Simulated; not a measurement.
MoPd: the effect of functional

Crystal: MoPd.

```xyz
2
Lattice="1.3689 0.7903 4.5820 -1.3689 0.7903 4.5820 0.0000 -1.5807 4.5820" Properties=species:S:1:pos:R:3 pbc="T T T"
Pd    0.0000    0.0000    6.8730
Mo    0.0000    0.0000    0.0000
```

The cell comes from a database or a generator and needn't be the stable form of this composition.

The cell isn't the ideal one: volume scaled by 0.96.

Alike in all runs:

| Quantity | Value |
| --- | --- |
| Program | unnamed code |
| Task | single point |
| Potentials or basis | all-electron LAPW, scalar-relativistic |
| Basis error allowed | 0.001 eV/atom |
| k mesh | 11 × 11 × 11 |
| Occupations | fermi-dirac, width 0.05 eV |
| Spin | no spin polarisation |

Task: One run gave: pressure -6.2 GPa. Which functional did it use?
A. PBEsol
B. LDA
C. r2SCAN

Result: B.

```csv
functional,cutoff,pressure (GPa)
LDA,269 eV (chosen from the basis error),-6.2
PBEsol,270 eV (chosen from the basis error),-0.9
r2SCAN,270 eV (chosen from the basis error),3.9
```

Wall-clock times with 2 atoms in the input: PBEsol single point, 72 s; LDA single point, 73 s; r2SCAN single point, 78 s. They ran on one thread of Arm Neoverse V1. The times give a sense of scale, and aren't a controlled comparison. The hosts were shared, so the times are rough. The program was a development build.
